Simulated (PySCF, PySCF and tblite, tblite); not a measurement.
# C₇H₇N: conformers and averaged spectra, part 2 of 2

PySCF and tblite. Atoms count from 0. The steps go on from the part before.

## 8. Couplings, conformer 2: B3LYP/6-31G*+pcJ-1

What the job is given:

```
{"job": {"xc": "B3LYP", "basis": {"default": "6-31G*", "H": "pcJ-1"}, "nuclei": ["H", "F", "P", "Si", "B"], "kind": "j"}, "charge": 0, "multiplicity": 1}
C     -2.792261    -0.112213     0.058857
C     -1.695605    -0.859344     0.059145
C     -0.319546    -0.385214     0.165714
C      0.034745     0.961146     0.290364
C      1.372681     1.296183     0.384268
C      2.323397     0.287178     0.350849
C      1.875869    -1.019956     0.224266
N      0.603376    -1.348268     0.135569
H     -2.769417     0.961539     0.140833
H     -3.769965    -0.555081    -0.024876
H     -1.767393    -1.935250    -0.025649
H     -0.722318     1.728548     0.313841
H      1.672184     2.330233     0.483396
H      3.377380     0.507017     0.420208
H      2.572459    -1.848528     0.193031
```

Log:

```text
coarse grid: 13008 points
cycle   1  E = -325.7022578853  dE =  1.339e+00  |g| = 4.282e-01  |ddm| = 3.922e+00
cycle   2  E = -325.7005620318  dE =  1.696e-03  |g| = 4.584e-01  |ddm| = 1.007e+00
cycle   3  E = -325.7518910147  dE = -5.133e-02  |g| = 9.401e-02  |ddm| = 5.355e-01
cycle   4  E = -325.7534661068  dE = -1.575e-03  |g| = 3.924e-02  |ddm| = 1.038e-01
cycle   5  E = -325.7537953877  dE = -3.293e-04  |g| = 1.346e-02  |ddm| = 5.016e-02
cycle   6  E = -325.7538444420  dE = -4.905e-05  |g| = 3.890e-03  |ddm| = 1.728e-02
cycle   7  E = -325.7538482328  dE = -3.791e-06  |g| = 9.207e-04  |ddm| = 4.075e-03
final grid: 127056 points
cycle   8  E = -325.6898409729  dE = -4.175e-05  |g| = 6.109e-03  |ddm| = 3.301e-02
cycle   9  E = -325.6898387026  dE =  2.270e-06  |g| = 6.848e-03  |ddm| = 1.476e-02
cycle  10  E = -325.6898508611  dE = -1.216e-05  |g| = 1.730e-03  |ddm| = 8.494e-03
cycle  11  E = -325.6898516318  dE = -7.707e-07  |g| = 2.589e-04  |ddm| = 1.661e-03
cycle  12  E = -325.6898516442  dE = -1.237e-08  |g| = 1.373e-04  |ddm| = 3.560e-04
cycle  13  E = -325.6898516493  dE = -5.098e-09  |g| = 3.193e-05  |ddm| = 1.625e-04
cycle  14  E = -325.6898516495  dE = -2.286e-10  |g| = 1.333e-05  |ddm| = 3.770e-05
converged SCF energy = -325.6898516495

Indirect spin-spin couplings (Hz)
  i      j    bonds     total        FC       PSO       DSO        SD
  8 H    9 H    2     -1.216    -0.565     2.812    -3.464         -
  8 H   10 H    3     18.038    19.609     1.664    -3.236         -
  8 H   11 H    5      0.862    -0.087    -2.040     2.989         -
  8 H   14 H    6     -0.515    -0.138     0.684    -1.060         -
  9 H   10 H    3     12.725    13.184     0.157    -0.616         -
  9 H   12 H    6     -0.396    -0.084     0.630    -0.942         -
  9 H   14 H    6     -0.423    -0.097     0.613    -0.939         -
 10 H   11 H    4     -0.902    -0.307     1.151    -1.746         -
 10 H   12 H    5      0.273     0.736     0.932    -1.396         -
 10 H   13 H    6     -0.638    -0.228     0.780    -1.189         -
 11 H   12 H    3      8.969     9.171     0.154    -0.356         -
 11 H   13 H    4      0.169     0.832     1.210    -1.873         -
 11 H   14 H    5      0.393     1.079     1.257    -1.943         -
 12 H   13 H    3      8.220     8.466     0.286    -0.532         -
 12 H   14 H    4      1.044     1.717     1.264    -1.937         -
 13 H   14 H    3      5.349     5.545     0.309    -0.504         -
```

It took 15 s on 1 thread of Intel Xeon 6975P-C, shared host; peak memory 0.9 GiB.

This run: HOMO -6.39 eV, LUMO -1.11 eV; dipole 1.96 D.

## 9. Boltzmann average: properties at WP04/pcSseg-1 in chloroform

What the job is given:

```
{"job": {"study": "conf", "smiles": "C=Cc1ccccn1", "search": {"seed": 970, "n_embed": 60, "ff_keep": 14, "window": 3.0, "nmax": 10, "temps": [250, 273.15, 298.15, 323.15, 373.15], "t_ref": 298.15, "order": 0.001}, "level": {"nmr": {"xc": "WP04", "basis": "pcSseg-1", "solvent": "chloroform"}, "sp": {"xc": "PBE0", "basis": "def2-SVP", "solvent": "chloroform"}, "j": {"xc": "B3LYP", "basis": {"default": "6-31G*", "H": "pcJ-1"}, "nuclei": ["H", "F", "P", "Si", "B"]}}, "kind": "conf"}, "charge": 0, "multiplicity": 1}
C     -2.660285     0.573345     0.599111
C     -1.864658    -0.327199     0.036178
C     -0.426271    -0.141352    -0.121028
C      0.356067    -1.132804    -0.720650
C      1.716760    -0.926197    -0.854456
C      2.261095     0.260550    -0.388442
C      1.403129     1.184955     0.191925
N      0.106804     0.997062     0.323748
H     -2.254599     1.499024     0.969017
H     -3.719696     0.414319     0.704348
H     -2.257995    -1.262728    -0.340164
H     -0.102191    -2.045517    -1.071889
H      2.343795    -1.676984    -1.314832
H      3.317463     0.463373    -0.471979
H      1.776168     2.128142     0.572023
```

Log:

```text
conformer  sym    E(xTB)   E(DFT)   G(298.15 K)  weight  dipole/D
    1     Cs      0.000    0.000    0.000   0.8193    2.357
    2     Cs      0.435    0.957    0.896   0.1807    2.552

mean shielding (ppm) by class
class atoms           250 K   273.15 K   298.15 K   323.15 K   373.15 K
  0 C  0             49.802     49.863     49.924      49.98     50.077
  1 C  1             33.088     32.998     32.908     32.826     32.682
  2 C  2             13.884     13.867     13.849     13.834     13.806
  3 C  3             46.897     46.992     47.087     47.174     47.325
  4 C  4             31.607     31.625     31.643      31.66     31.689
  5 C  5             47.664     47.663     47.662     47.662      47.66
  6 C  6             19.959     19.961     19.962     19.964     19.966
  7 N  7            -78.965    -79.268     -79.57    -79.847    -80.328
  8 H  8              25.11     25.126     25.141     25.156      25.18
  9 H  9             26.317     26.315     26.314     26.313      26.31
 10 H  10            25.266     25.262     25.258     25.254     25.247
 11 H  11            24.734     24.721     24.708     24.696     24.675
 12 H  12            24.186     24.185     24.185     24.184     24.184
 13 H  13            24.814     24.815     24.815     24.815     24.815
 14 H  14             23.37     23.371     23.372     23.373     23.374
```

The search (ETKDG and KDG, MMFF94s, GFN2-xTB) embedded 60 structures, kept 2 distinct ones after the force field and 2 after xTB; 2 were carried on (window 3.0 kcal/mol at the search's own energies). Energies: PBE0/def2-SVP in chloroform with D3(BJ).

Conformer by conformer (298 K):

```csv
no.,group,mirror pair,ΔE xTB,ΔE DFT,ΔG,weight (%),μ (D),C0–C1–C2–N7 (°),"A, B, C (GHz)"
1,Cs,no,0.00,0.00,0.00,81.9,2.36,0,"5.38, 1.66, 1.27"
2,Cs,no,0.43,0.96,0.90,18.1,2.55,-180,"5.38, 1.62, 1.25"
```

Energies in kcal/mol. ΔG holds xTB vibrations and rotation, symmetry numbers and mirror pairs.

Weights (%) by temperature:

```csv
no.,250 K,273 K,298 K,323 K,373 K
1,85.9,83.9,81.9,80.1,76.9
2,14.1,16.1,18.1,19.9,23.1
```

Other ways of weighting, at the same temperature:

```csv
scheme,1,2,mean μ (D)
DFT free energy,82,18,2.39
"DFT energy, symmetry counted",83,17,2.39
DFT energy alone,83,17,2.39
"xTB energy, symmetry counted",68,32,2.42
xTB free energy,65,35,2.42
lowest conformer only,100,0,2.36
equal weights,50,50,2.46
```

Shifts against references run at the same level ($^{13}$C TMS 175.7, $^{1}$H TMS 31.98 ppm of shielding), by class of atoms, at 298 K:

| atoms | environment | no. 1 | no. 2 | average | measured |
| --- | --- | --- | --- | --- | --- |
| C2 | substituted aromatic carbon next to a ring nitrogen | 161.7 | 162.5 | 161.8 | – |
| C6 | aromatic CH next to a ring nitrogen | 155.7 | 155.7 | 155.7 | – |
| C4 | aromatic CH | 144.2 | 143.3 | 144.0 | – |
| C1 | alkene CH | 142.0 | 146.5 | 142.8 | – |
| C3 | aromatic CH | 129.5 | 124.7 | 128.6 | – |
| C5 | aromatic CH | 128.0 | 128.1 | 128.0 | – |
| C0 | terminal =CH2 carbon | 126.3 | 123.3 | 125.8 | – |
| H14 | hydrogen on an aromatic CH next to a ring nitrogen | 8.62 | 8.58 | 8.61 | – |
| H12 | hydrogen on an aromatic CH | 7.79 | 7.81 | 7.80 | – |
| H11 | hydrogen on an aromatic CH | 7.16 | 7.81 | 7.27 | – |
| H13 | hydrogen on an aromatic CH | 7.17 | 7.16 | 7.17 | – |
| H8 | hydrogen on a terminal =CH2 carbon | 6.98 | 6.20 | 6.84 | 6.22 |
| H10 | hydrogen on an alkene CH | 6.69 | 6.90 | 6.72 | 6.84 |
| H9 | hydrogen on a terminal =CH2 carbon | 5.65 | 5.73 | 5.67 | 5.45 |
| N7 | pyridine-type ring nitrogen | -76.8 (σ) | -91.9 (σ) | -79.6 (σ) | – |

Measured: solution, not stated per compound (mostly CDCl3 or CCl4); Pretsch, Buehlmann, Badertscher, Structure Determination of Organic Compounds, 4th ed. (2009).

Couplings (Hz, B3LYP/6-31G*+pcJ-1; one pair named for each class), from conformers that hold 100 % of the weight:

```csv
pair,bonds,no. 1,no. 2,average
H8–H10,3,16.4,18.0,16.7
H9–H10,3,11.4,12.7,11.6
H11–H12,3,8.6,9.0,8.7
H12–H13,3,8.3,8.2,8.3
H13–H14,3,5.3,5.3,5.3
H12–H14,4,1.1,1.0,1.1
```

Effective distances for nuclear Overhauser effects, ⟨r⁻⁶⟩^(−1/6) over all pairs of two classes (Å): H8···H9 1.84; H9···H10 2.45; H10···H11 2.48; H11···H12 2.48; H12···H13 2.50; H13···H14 2.50; H8···H11 2.89; H8···H10 3.06.

## 10. Summary of results

This closing draws on all 2 parts.

| quantity | value |
| --- | --- |
| conformers | 2; the first in weight is no. 1 (Cs), 82 % at 298 K |
| root-mean-square dipole | 2.39 D |
| averaged $^{13}$C shifts (WP04/pcSseg-1 in chloroform) | 161.8, 155.7, 144.0, 142.8, 128.6, 128.0, 125.8 ppm |
| averaged $^{1}$H shifts (WP04/pcSseg-1 in chloroform) | 8.61, 7.80, 7.27, 7.17, 6.84, 6.72, 5.67 ppm |

**Reading.** At 298 K conformer 1 holds 82 % of the ensemble (86 % at 250 K, 77 % at 373 K). Among conformers over 5 %, H8 differs by 0.78 ppm, while the average moves by 0.07 ppm from 250 to 373 K. Against 3 measured $^{1}$H shifts the average misses by 0.32 ppm, the leading conformer alone by 0.37 ppm. Vibration is missing from the shifts, so part of that gap is not the functional's.
